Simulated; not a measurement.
# Rb2BaS2: properties of a relaxed candidate, part 3 of 4

Aim: for this structure of Rb2BaS2, see whether it has a gap, which orbitals make up the states near it and how charge is shared, tighten the relaxation, compute its phonons and locate the band edges and the effective masses.

DFT PBE, scalar-relativistic, plane waves, PAW. The steps go on from the part before.

## (7) Phonon dispersion

The input, input.yaml:

```yaml
crystal:
  lattice:
    - [4.9354775512, 0.0, 0.0]
    - [-2.4677387756, 4.2742489392, 0.0]
    - [0.0, 0.0, 8.6275159716]
  atoms:
    - { symbol: Rb, position: [0.6666666667, 0.3333333333, 0.3606420874] }
    - { symbol: Rb, position: [0.3333333333, 0.6666666667, 0.6393579126] }
    - { symbol: Ba, position: [0.0, 0.0, 0.0] }
    - { symbol: S, position: [0.6666666667, 0.3333333333, 0.8020228085] }
    - { symbol: S, position: [0.3333333333, 0.6666666667, 0.1979771915] }
basis:
  ecutwfc: 420
kpoints:
  mp_grid: { grid: [6, 6, 4] }
hamiltonian:
  xc: pbe
scf:
  occupations: { method: fixed }
output:
  eigenvalues: true
phonons:
  method: dfpt
  dielectric: true
  rigid_motions: translations
  eigenvectors: true
  qmesh: [2, 2, 1]
  temperatures: { t_max: 1000, t_step: 100 }
  qpath:
    path:
      - [[0.0, 0.0, 0.0], [0.5, 0.0, 0.0], [0.33333333, 0.33333333, 0.0], [0.0, 0.0, 0.0], [0.0, 0.0, 0.5], [0.5, 0.0, 0.5], [0.33333333, 0.33333333, 0.5], [0.0, 0.0, 0.5]]
      - [[0.5, 0.0, 0.5], [0.5, 0.0, 0.0]]
      - [[0.33333333, 0.33333333, 0.5], [0.33333333, 0.33333333, 0.0]]
    npoints: 8
```

The run is started by

```console
> dft run input.yaml --threads 1 --pin off --max-ram 2560MiB --backend cpu --events-out ev --progress --plain --runs-dir out
```

The log of the run:

```text
Warning: phonons: the dynamical matrix that this run interpolates holds no multipole term above the dipole-dipole one, and a site of this crystal is no centre of inversion, so its interpolated transverse optical and acoustic branches and sound speeds can stay off near Gamma, and the density of states and the thermodynamics with them. What a run solves at a wave vector of phonons.qpoints, Gamma apart, where the deck admits one, is free of this, and under fd what a larger phonons.supercell samples
Warning: RAYON_NUM_THREADS=1 ignored (pool sized by the plan → 1); use --threads N
Engine: dft, aarch64-unknown-linux-gnu
Pseudopotentials: kind: paw
Pseudopotential: Rb, paw, valence charge 9, recommended cutoff 420 eV (normal), Rb.paw
Pseudopotential: Ba, paw, valence charge 10, recommended cutoff 420 eV (normal), Ba.paw
Pseudopotential: S, paw, valence charge 6, recommended cutoff 420 eV (normal), S.paw
Functional definition: PBE
  parameter kappa = 0.804
  parameter beta = 0.06672455060314922
  exchange = pbe_x(kappa = kappa, mu = beta*pi^2/3)
  correlation = pbe_c(beta = beta)
Crystal: 5 atoms, lattice volume = 182.001 Å³
Basis set: ecut = 420 eV, 3539 PW (Γ), exchange–correlation on 72×72×120 points (8 copies of the dense FFT grid, shifted against one another)
Bands: 25, of which v1, the nominal top of the filled ones, is band 20 counted from 1 (19 counted from 0)
Symmetry: 12 space group operations
k-points: 47 of 144 (irreducible under 2 space group operations, time reversal used)
Non-local potential: Rb, projectors of the file, l = 0: 3, l = 1: 2, l = 2: 2
Non-local potential: Ba, projectors of the file, l = 0: 3, l = 1: 2, l = 2: 2, l = 3: 2
Non-local potential: S, projectors of the file, l = 0: 2, l = 1: 2, l = 2: 2
PAW form: soft (Blöchl's): semilocal exchange-correlation on the pseudo side does not see the compensation charge
PAW one-centre angular grid: Rb, 110 points (default); XC on 64 Gauss nodes
PAW one-centre angular grid: Ba, 194 points (default); XC on 64 Gauss nodes
PAW one-centre angular grid: S, 110 points (default); XC on 64 Gauss nodes
Initial density: superposition of atomic densities (neutral atoms: chi_scale 0, normalization atom), corrected by the library's trained network
Initial wavefunctions: pseudopotential atomic-orbital guess
Functional: x = pbe(κ = 0.804, μ = 0.2195149727645171), c = pbe(β = 0.06672455060314922)
SCF iter   1: F=—  HF=-14295.255388 eV  |F-HF|=—  |Δ(HF+E_count)|=         —  Δρ=1.04e-3  dr2=1.33e-2  ethr=1.77e-3  ⟨swp⟩=5.1  Hψ=4913  notcnv=0  defer=116
preconditioner: auto → Resta (q_TF=auto, 2.119 Å⁻¹)  ε∞=3.0  [insulator: Δε(μ)=2.309 eV  Ē_g=11.346 eV  n_scr=34 (ndim 8)  ℏωp=16.0 eV  f_vac=0.059  ε∞_Penn≈3.0]
SCF iter   2: F=—  HF=-14295.252640 eV  |F-HF|=—  |Δ(HF+E_count)|=   2.75e-3  Δρ=5.17e-4  dr2=2.10e-3  ethr=3.34e-5  ⟨swp⟩=3.0  Hψ=2448  notcnv=0  defer=139
SCF iter   3: F=—  HF=-14295.252997 eV  |F-HF|=—  |Δ(HF+E_count)|=   3.57e-4  Δρ=2.69e-4  dr2=3.91e-4  ethr=5.24e-6  ⟨swp⟩=3.0  Hψ=1606  notcnv=0  defer=139
SCF iter   4: F=—  HF=-14295.253403 eV  |F-HF|=—  |Δ(HF+E_count)|=   4.06e-4  Δρ=1.06e-4  dr2=4.80e-5  ethr=9.78e-7  ⟨swp⟩=3.0  Hψ=1648  notcnv=0  defer=137
SCF iter   5: F=—  HF=-14295.253531 eV  |F-HF|=—  |Δ(HF+E_count)|=   1.29e-4  Δρ=3.19e-5  dr2=4.49e-6  ethr=1.20e-7  ⟨swp⟩=2.9  Hψ=1909  notcnv=0  defer=137
SCF iter   6: F=—  HF=-14295.253548 eV  |F-HF|=—  |Δ(HF+E_count)|=   1.63e-5  Δρ=8.28e-6  dr2=2.19e-7  ethr=1.12e-8  ⟨swp⟩=2.0  Hψ=1853  notcnv=0  defer=113
SCF iter   7: F=—  HF=-14295.253480 eV  |F-HF|=—  |Δ(HF+E_count)|=   6.80e-5  Δρ=1.68e-6  dr2=9.46e-9  ethr=5.48e-10  ⟨swp⟩=2.2  Hψ=1915  notcnv=0  defer=69
SCF iter   8: F=—  HF=-14295.253480 eV  |F-HF|=—  |Δ(HF+E_count)|=   3.04e-8  Δρ=4.44e-7  dr2=6.27e-10  ethr=2.37e-11  ⟨swp⟩=2.0  Hψ=1993  notcnv=0  defer=70
SCF iter   9: F=-14295.253480 eV  HF=-14295.253480 eV  |F-HF|=3.27e-11  |Δ(HF+E_count)|=  8.95e-10  Δρ=9.18e-8  dr2=1.80e-11  ethr=1.00e-12  ⟨swp⟩=16.9  Hψ=9815  notcnv=0
SCF 1 converged in 9 iterations: F = -14295.253480 eV  dr2 = 1.80e-11
DFPT response loops at Γ: preconditioner auto → Resta (q_TF=auto, 2.119 Å⁻¹)  ε∞=5.1 (no band partly filled); β = 1.00, the filter's whole step (`scf.mixing.beta` (0.50) is not read by the response loops at its default; to damp them type it under 1.00, their step now; it binds the ground state too); Broyden in place of MSR1
── the response to a field inside a basis, on 6×6×4 k-points: an SCF that follows is theirs, and a resumed run solves both again ──
Bands: 21, of which v1, the nominal top of the filled ones, is band 20 counted from 1 (19 counted from 0)
k-points: 42 of 144 (irreducible under 4 space group operations)
Initial density: handed on by an earlier stage of this run
Initial wavefunctions: pseudopotential atomic-orbital guess (no wavefunctions were taken with the density)
Eigensolver: Dense (42 Hₖ)
SCF iter   1: F=—  HF=-14295.244470 eV  |F-HF|=—  |Δ(HF+E_count)|=         —  Δρ=7.02e-5  dr2=1.84e-6  ethr=1.00e-1
preconditioner: auto → Resta (q_TF=auto, 2.119 Å⁻¹)  ε∞=3.5  [insulator: Δε(μ)=2.553 eV  Ē_g=10.194 eV  n_scr=34 (ndim 8)  ℏωp=16.0 eV  f_vac=0.065  ε∞_Penn≈3.5]
SCF iter   2: F=—  HF=-14295.244472 eV  |F-HF|=—  |Δ(HF+E_count)|=   2.68e-6  Δρ=3.71e-5  dr2=5.40e-7  ethr=4.59e-9
SCF iter   3: F=-14295.244473 eV  HF=-14295.244473 eV  |F-HF|=3.74e-9  |Δ(HF+E_count)|=   1.10e-6  Δρ=1.71e-6  dr2=5.05e-9  ethr=1.35e-9
SCF 1 converged in 3 iterations: F = -14295.244473 eV  dr2 = 5.05e-9
DFPT response loops at Γ: preconditioner auto → Resta (q_TF=auto, 2.119 Å⁻¹)  ε∞=4.8 (no band partly filled); β = 1.00, the filter's whole step (`scf.mixing.beta` (0.50) is not read by the response loops at its default; to damp them type it under 1.00, their step now; it binds the ground state too); Broyden in place of MSR1
NSCF: frozen V_eff on 24 k-points
NSCF: frozen V_eff on 94 k-points
DFPT response loops at q = (0, -0.5, 0) (fractional): preconditioner auto → Resta (q_TF=auto, 2.119 Å⁻¹)  ε∞=5.1 (no band partly filled); β = 1.00, the filter's whole step (`scf.mixing.beta` (0.50) is not read by the response loops at its default; to damp them type it under 1.00, their step now; it binds the ground state too); Broyden in place of MSR1
SCF converged after 9 iterations
Free energy (F): -14295.253480 eV
Harris-Foulkes:  -14295.253480 eV  (|F-HF|=3.27e-11)
Internal energy: -14295.253480 eV  (E = F + TS)
E sigma→0 (E₀):  -14295.253480 eV
Fermi energy:    4.187183 eV
--- Per-component energies (eV) ---
  E_band       = -228.135138
  E_kinetic    = 768.489500
  E_local      = -1696.328159  (includes V_loc(G=0)·N_el)
  E_nonlocal   = 459.786389
  E_hartree    = 473.470393
  E_xc         = -626.069241
  E_vxc        = -587.644209  (∫ρ·V_xc dr)
  E_paw        = -11662.233794  (= ΣΔE_a)
  E_vpaw       = -119.379410  (= ΣTr[D̂ρ^β])
  E_aug_tail   = -0.000000  (compensation charges beyond the density's cutoff)
  E_ewald      = -2012.368568
  E_smearing   = -0.000000  (= −TS)
  E_closure    = 0.000000  (closes the sum)
  Σ components = -14295.253480   (vs F -14295.253480, Δ=0.00e0)
--- Band table (eV; the first three rows and the last of 47) ---
  k-point 0: bands = ["-22.1203", "-22.0571", "-21.9731", "-7.6471", "-7.2166", "-7.2166", "-6.5296", "-6.2504", "-6.2504", "-6.1921", "-6.0242", "-6.0242", "-5.5677", "-5.0407", "2.9832", "3.5208", "3.5208", "3.9756", "4.0377", "4.0377", "6.4892", "8.2619", "8.2619", "8.8756", "9.4421"]
  k-point 1: bands = ["-22.1177", "-22.0614", "-21.9713", "-7.6420", "-7.2166", "-7.2166", "-6.5054", "-6.2797", "-6.2494", "-6.2494", "-6.0252", "-6.0252", "-5.4523", "-5.0954", "3.0110", "3.4910", "3.4910", "3.8342", "4.0794", "4.0794", "6.8362", "8.3559", "8.3559", "8.5557", "9.2721"]
  k-point 2: bands = ["-22.1147", "-22.0661", "-21.9696", "-7.6368", "-7.2167", "-7.2167", "-6.4474", "-6.3894", "-6.2483", "-6.2483", "-6.0263", "-6.0263", "-5.2654", "-5.2332", "3.0475", "3.4649", "3.4649", "3.6980", "4.1177", "4.1177", "7.3852", "7.9741", "8.4772", "8.4772", "9.2299"]
  k-point 46: bands = ["-22.1032", "-22.0295", "-21.9992", "-7.6017", "-7.4479", "-7.3360", "-6.6747", "-6.5238", "-6.3535", "-6.1535", "-6.0179", "-6.0021", "-5.1588", "-5.0001", "3.1832", "3.6337", "3.6868", "3.8578", "3.9574", "4.0514", "7.4023", "8.1514", "8.7267", "9.1520", "9.7013"]
--- Phonons (Γ-DFPT): 6 representative perturbations + reference, on 47 of 144 k-points (Σ response iterations 18) ---
  k mesh reduced under 2 symmetry operations, with k and −k counted as one. Each operation leaves every solved perturbation unchanged. A smaller set is not considered because the run solves the response to a homogeneous field
  ASR residual: 8.967e-5 → 0.000e0 eV/Å²; symmetrization residual: 5.167e-6 eV/Å²
  ASR residual per site (eV/Å²): 8.97e-5 8.97e-5 4.18e-5 2.02e-5 2.02e-5
  Γ frequencies (cm⁻¹): 0.00 0.00 0.00 60.51 60.51 65.09 65.09 73.58 93.08 132.67 151.66 151.66 163.41 163.41 186.21
  ε∞ (high-frequency dielectric tensor):
        3.917137    -0.000000    -0.000000
       -0.000000     3.917137     0.000000
       -0.000000     0.000000     3.683662
  ε⁰ (static dielectric tensor: ions relaxed, cell fixed):
       12.340628    -0.000000    -0.000000
       -0.000000    12.340628     0.000000
       -0.000000     0.000000     9.395348
  ε⁰ − ε∞ (ionic part):
        8.423491    -0.000000    -0.000000
       -0.000000     8.423491     0.000000
       -0.000000     0.000000     5.711686
  softest optical mode at Γ: 60.51 cm⁻¹; the repairs (sum rule, projections) moved no ω² at Γ by more than (0.97 cm⁻¹)²
  Born effective charges Z* (e; rows j = field, columns β = displacement):
    site 0:
         1.01333   -0.00000    0.00000
         0.00000    1.01333    0.00000
         0.00000    0.00000    1.15465
    site 1:
         1.01333    0.00000    0.00000
        -0.00000    1.01333    0.00000
         0.00000    0.00000    1.15465
    site 2:
         2.77062   -0.00000   -0.00000
        -0.00000    2.77062   -0.00000
        -0.00000   -0.00000    1.77450
    site 3:
        -2.39864    0.00000   -0.00000
        -0.00000   -2.39864   -0.00000
        -0.00000   -0.00000   -2.04190
    site 4:
        -2.39864    0.00000   -0.00000
         0.00000   -2.39864   -0.00000
        -0.00000   -0.00000   -2.04190
  Z* charge neutrality: 3.459e-3 e pre-enforcement
  solved inside a basis spanned on kpoints, on 6×6×4 k-points, its susceptibility summed on 10×10×4: ε∞ is read to err by 1.1e-2, Z* by 1.2e-2 e (field_mesh: kpoints solves on kpoints); Z* is corrected for what the basis lacks
  optical modes at Γ without the LO–TO term, one row a degenerate level:
      ω (cm⁻¹)  modes    IR ((D/Å)²/amu)
         60.51      2             2.4263
         65.09      2             0.0000
         73.58      1             0.0000
         93.08      1             1.2892
        132.67      1             5.9602
        151.66      2            17.8226
        163.41      2             0.0000
        186.21      1             0.0000
  optical modes at Γ + LO–TO along q̂ = [1.0000, 0.0000, 0.0000]:
      ω (cm⁻¹)  modes    IR ((D/Å)²/amu)
         60.51      1             1.2132
         65.09      2             0.0000
         71.54      1             0.1864
         73.58      1             0.0000
         93.08      1             1.2892
        132.67      1             5.9602
        151.66      1             8.9113
        163.41      2             0.0000
        186.21      1             0.0000
        227.67      1             9.9381
  optical modes at Γ + LO–TO along q̂ = [0.0000, 1.0000, 0.0000]:
      ω (cm⁻¹)  modes    IR ((D/Å)²/amu)
         60.51      1             1.2132
         65.09      2             0.0000
         71.54      1             0.1864
         73.58      1             0.0000
         93.08      1             1.2892
        132.67      1             5.9602
        151.66      1             8.9113
        163.41      2             0.0000
        186.21      1             0.0000
        227.67      1             9.9381
  optical modes at Γ + LO–TO along q̂ = [0.0000, 0.0000, 1.0000]:
      ω (cm⁻¹)  modes    IR ((D/Å)²/amu)
         60.51      2             2.4263
         65.09      2             0.0000
         73.58      1             0.0000
         99.27      1             0.0978
        151.66      2            17.8226
        163.41      2             0.0000
        186.21      1             0.0000
        198.68      1             7.1516
--- Phonons (arbitrary-q DFPT): 2 irreducible q on the 2×2×1 mesh ---
  q = [0.0000, 0.0000, 0.0000] (star 1, of the zone-centre solve; hermiticity 1.24e-6, symmetrization 6.18e-7): -0.00 0.00 0.00 60.51 60.51 65.09 65.09 73.58 93.08 132.67 151.66 151.66 163.41 163.41 186.21
  q = [0.0000, -0.5000, 0.0000] (star 3, 9 solved perturbations on 47 of 144 k-point pairs; hermiticity 1.71e-6, symmetrization 2.36e-14): 39.83 48.65 52.35 58.65 60.06 70.83 87.67 91.45 96.16 131.62 138.18 157.93 159.88 181.73 203.67
  sum rule: each row above includes the acoustic sum rule's correction from the zone centre's row sums; it moved no ω² by more than (0.53 cm⁻¹)²
  mesh force constants: q→R imaginary residual 1.09e-17; ASR residual 8.967e-5 → 0.000e0 eV/Å²; symmetrization residual 4.441e-15 eV/Å²
  interpolated dispersion: 76 rows × 15 modes
  density of states and harmonic sums: on the 16×16×7 q-mesh, interpolated from the force constants of a 2×2×1 supercell (with the dipole–dipole term)
  largest difference from the sums on the solved wave vectors: F 1.95e-1 eV, S 2.59e-4 and C_V 6.44e-5 eV/K
  zero-point energy: 0.097163 eV/cell   skipped modes (ω ≤ 0): 3   left out of the sums: 1.12e-4 of the cell's modes: C_V's classical limit lies that fraction below 3 k_B per atom; for a crystal, a wire or a layer, F and S can be off by more, and a phonons.interpolated_qmesh denser along its periods is the remedy for the sampling
```

Run time: 9.6 min. Hardware: 1 thread of Arm Neoverse V1, shared host; peak memory 1.3 GiB.

From phbands.tsv, interpolated from the 2×2×1 mesh, the frequencies at the labelled points (cm⁻¹; i: imaginary):

```
point                                          frequencies
    M   40 49 52 59 60 71 88 92 96 132 138 158 160 182 204
    K   35 35 45 79 82 82 85 85 93 133 133 167 175 175 183
    A  30 30 31 48 48 63 68 68 101 151 151 164 164 188 197
    L  43 44 59 60 61 70 82 87 103 131 139 156 161 181 202
    H   52 52 60 63 63 65 90 90 95 133 133 168 175 175 181
```

Phonon density of states in bins of 10 cm⁻¹:

bin centre (cm⁻¹), share of modes (%) and a bar:
```
        5        0.0 
       15        0.4 #
       25        1.5 #####
       35        5.4 ################
       45       10.1 ##############################
       55        8.2 ########################
       65        9.3 ###########################
       75        8.3 ########################
       85        8.9 ##########################
       95        6.8 ####################
      105        1.1 ###
      115        0.0 
      125        1.3 ####
      135        7.3 ######################
      145        2.8 ########
      155        5.9 #################
      165        9.1 ###########################
      175        3.6 ###########
      185        3.4 ##########
      195        2.0 ######
      205        3.2 #########
      215        1.2 ###
      225        0.2 #
```

Harmonic thermodynamics from phthermo.tsv, per atom:

| T (K) | F_vib (meV) | S (k_B) | C_V (k_B) |
| --- | --- | --- | --- |
| 0 | 19.4 | 0.00 | 0.00 |
| 100 | 9.7 | 2.53 | 2.43 |
| 200 | -20.7 | 4.38 | 2.83 |
| 300 | -63.8 | 5.55 | 2.92 |
| 400 | -115.4 | 6.39 | 2.96 |
| 500 | -173.5 | 7.05 | 2.97 |
| 600 | -236.7 | 7.60 | 2.98 |
| 700 | -304.2 | 8.06 | 2.99 |
| 800 | -375.3 | 8.46 | 2.99 |
| 900 | -449.7 | 8.81 | 2.99 |
| 1000 | -527.0 | 9.12 | 2.99 |

## (8) Seeking the band edges over the whole zone

The input, input.yaml:

```yaml
crystal:
  lattice:
    - [4.9375118257, 0.0, 0.0]
    - [-2.4687559129, 4.2760106726, 0.0]
    - [0.0, 0.0, 8.6244044963]
  atoms:
    - { symbol: Rb, position: [0.6666666667, 0.3333333333, 0.3604235188] }
    - { symbol: Rb, position: [0.3333333333, 0.6666666667, 0.6395764812] }
    - { symbol: Ba, position: [0.0, 0.0, 0.0] }
    - { symbol: S, position: [0.6666666667, 0.3333333333, 0.8020654664] }
    - { symbol: S, position: [0.3333333333, 0.6666666667, 0.1979345336] }
basis:
  ecutwfc: 420
kpoints:
  mp_grid: { grid: [6, 6, 4] }
  band_path: { path: [VBM, CBM], npoints: 2 }
hamiltonian:
  xc: pbe
scf:
  occupations: { method: gaussian, width: 0.02 }
output:
  forces: false
  stress: false
  eigenvalues: true
checkpoint:
  read: start.run
  write: ck
  compress: false
  write_wavefunctions: false
  write_every: 100000
```

The run is started by

```console
> dft run input.yaml --threads 1 --pin off --max-ram 2560MiB --backend cpu --events-out ev --progress --plain --runs-dir out
```

The log of the run, shortened:

```text
[...]
SCF converged after 3 iterations
Free energy (F): -14295.253550 eV
[...]
E sigma→0 (E₀):  -14295.253550 eV
Fermi energy:    5.334699 eV
[...]
--- Band table (eV; the first three rows and the last of 24) ---
  k-point 0: bands = ["-22.1265", "-22.0595", "-21.9757", "-7.6528", "-7.2233", "-7.2233", "-6.5313", "-6.2519", "-6.2519", "-6.1951", "-6.0271", "-6.0271", "-5.5712", "-5.0458", "2.9807", "3.5158", "3.5158", "3.9733", "4.0335", "4.0335", "6.4849", "8.2552", "8.2552", "8.8709", "9.4393"]
[...]
```

Run time: 21 s. Hardware: 1 thread of Arm Neoverse V1, shared host; peak memory 0.41 GiB.

start.run is the saved state of the run that this one goes on from.

(Part 3 of 4 ends here.)
